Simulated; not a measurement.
# The series with 43 electrons, Lu²⁸⁺ to Po⁴¹⁺

An exercise on one series of results from a longer session: the logs are not shown, and one member is left open.

Method: scalar-relativistic Kohn-Sham, r2SCAN, spin-polarised, spherical densities, finite nucleus; open shells are filled with parallel spins first. Code: a radial shooting solver on a logarithmic mesh, Libxc functionals.

### The system

| Item | Value |
| --- | --- |
| electrons | 43 |
| ions | Lu²⁸⁺, Hf²⁹⁺, Ta³⁰⁺, W³¹⁺, Re³²⁺, Os³³⁺, Ir³⁴⁺, Pt³⁵⁺, Au³⁶⁺, Hg³⁷⁺, Tl³⁸⁺, Pb³⁹⁺, Bi⁴⁰⁺, Po⁴¹⁺ |
| configuration | NIST ground configuration of each |

Set-up of the first run:

Input:

```text
Z 71
configuration [Kr] 4d7 5s0 5p0
relativity scalar-relativistic
functional r2scan,r2scan
spin polarised
nucleus finite rms 5.37 fm
c 137.035999084
```

Steps of the session up to this table: Lu²⁸⁺, [Kr] 4d7; Hf²⁹⁺, [Kr] 4d7; Ta³⁰⁺, [Kr] 4d7; W³¹⁺, [Kr] 4d7; Re³²⁺, [Kr] 4d7; Os³³⁺, [Kr] 4d7; Ir³⁴⁺, [Kr] 4d7; Pt³⁵⁺, [Kr] 4d7; Au³⁶⁺, [Kr] 4d7; Hg³⁷⁺, [Kr] 4d7; Tl³⁸⁺, [Kr] 4d7; Pb³⁹⁺, [Kr] 4d7; Bi⁴⁰⁺, [Kr] 4d7; Po⁴¹⁺, [Kr] 4d7.

One table of the session follows, with a row left open; its other results are not shown here.

| ion | E (hartree) | ε(4d down) (eV) | ε(5s up, empty) (eV) | ε(5s down, empty) (eV) | ε(5p up, empty) (eV) |
| --- | --- | --- | --- | --- | --- |
| Lu²⁸⁺ | -14185.4806 | -1061.9 | -725.77 | -721.10 | -666.41 |
| Hf²⁹⁺ | -14662.9169 | -1126.1 | -770.22 | -765.42 | -707.71 |
| Ta³⁰⁺ | -15149.5889 | -1192.0 | -816.00 | -811.08 | -750.21 |
| W³¹⁺ | -15645.5953 | -1259.7 | -863.12 | -858.07 | -793.90 |
| Re³²⁺ | -16151.0478 | -1329.1 | -911.59 | -906.40 | -838.80 |
| Os³³⁺ | -16666.0000 | -1400.3 | -961.41 | -956.10 | -884.90 |
| Ir³⁴⁺ | -17190.6383 | -1473.3 | -1012.6 | -1007.2 | -932.21 |
| Pt³⁵⁺ | -17724.9853 | -1548.0 | -1065.2 | -1059.6 | -980.73 |
| Au³⁶⁺ | -18269.1992 | -1624.5 | -1119.1 | -1113.5 | -1030.5 |
| Hg³⁷⁺ | -18823.3548 | -1702.8 | -1174.5 | -1168.7 | -1081.4 |
| Tl³⁸⁺ | ? | ? | ? | ? | ? |
| Pb³⁹⁺ | -19962.0574 | -1864.7 | -1289.5 | -1283.5 | -1187.0 |
| Bi⁴⁰⁺ | -20546.8381 | -1948.3 | -1349.2 | -1343.0 | -1241.6 |
| Po⁴¹⁺ | -21142.0359 | -2033.7 | -1410.4 | -1404.0 | -1297.5 |

Q: Estimate the row for Tl³⁸⁺ from the others.

The run gave: E (hartree): -19387.6150; ε(4d down) (eV): -1782.9; ε(5s up, empty) (eV): -1231.3; ε(5s down, empty) (eV): -1225.4; ε(5p up, empty) (eV): -1133.6. In the column «E (hartree)» it lies between Pb³⁹⁺ (-19962.0574) and Hg³⁷⁺ (-18823.3548).

Between Lu²⁸⁺ and Po⁴¹⁺, 4d down binds 1.92 times more strongly and its mean radius falls by a factor 1.31. The order of these tabulated levels, which need not hold every outer shell, does not change along the series.

Run times: 14 timed runs behind this took 0.17 to 0.18 s of wall time each (median 0.17 s), on one thread (processor not recorded).
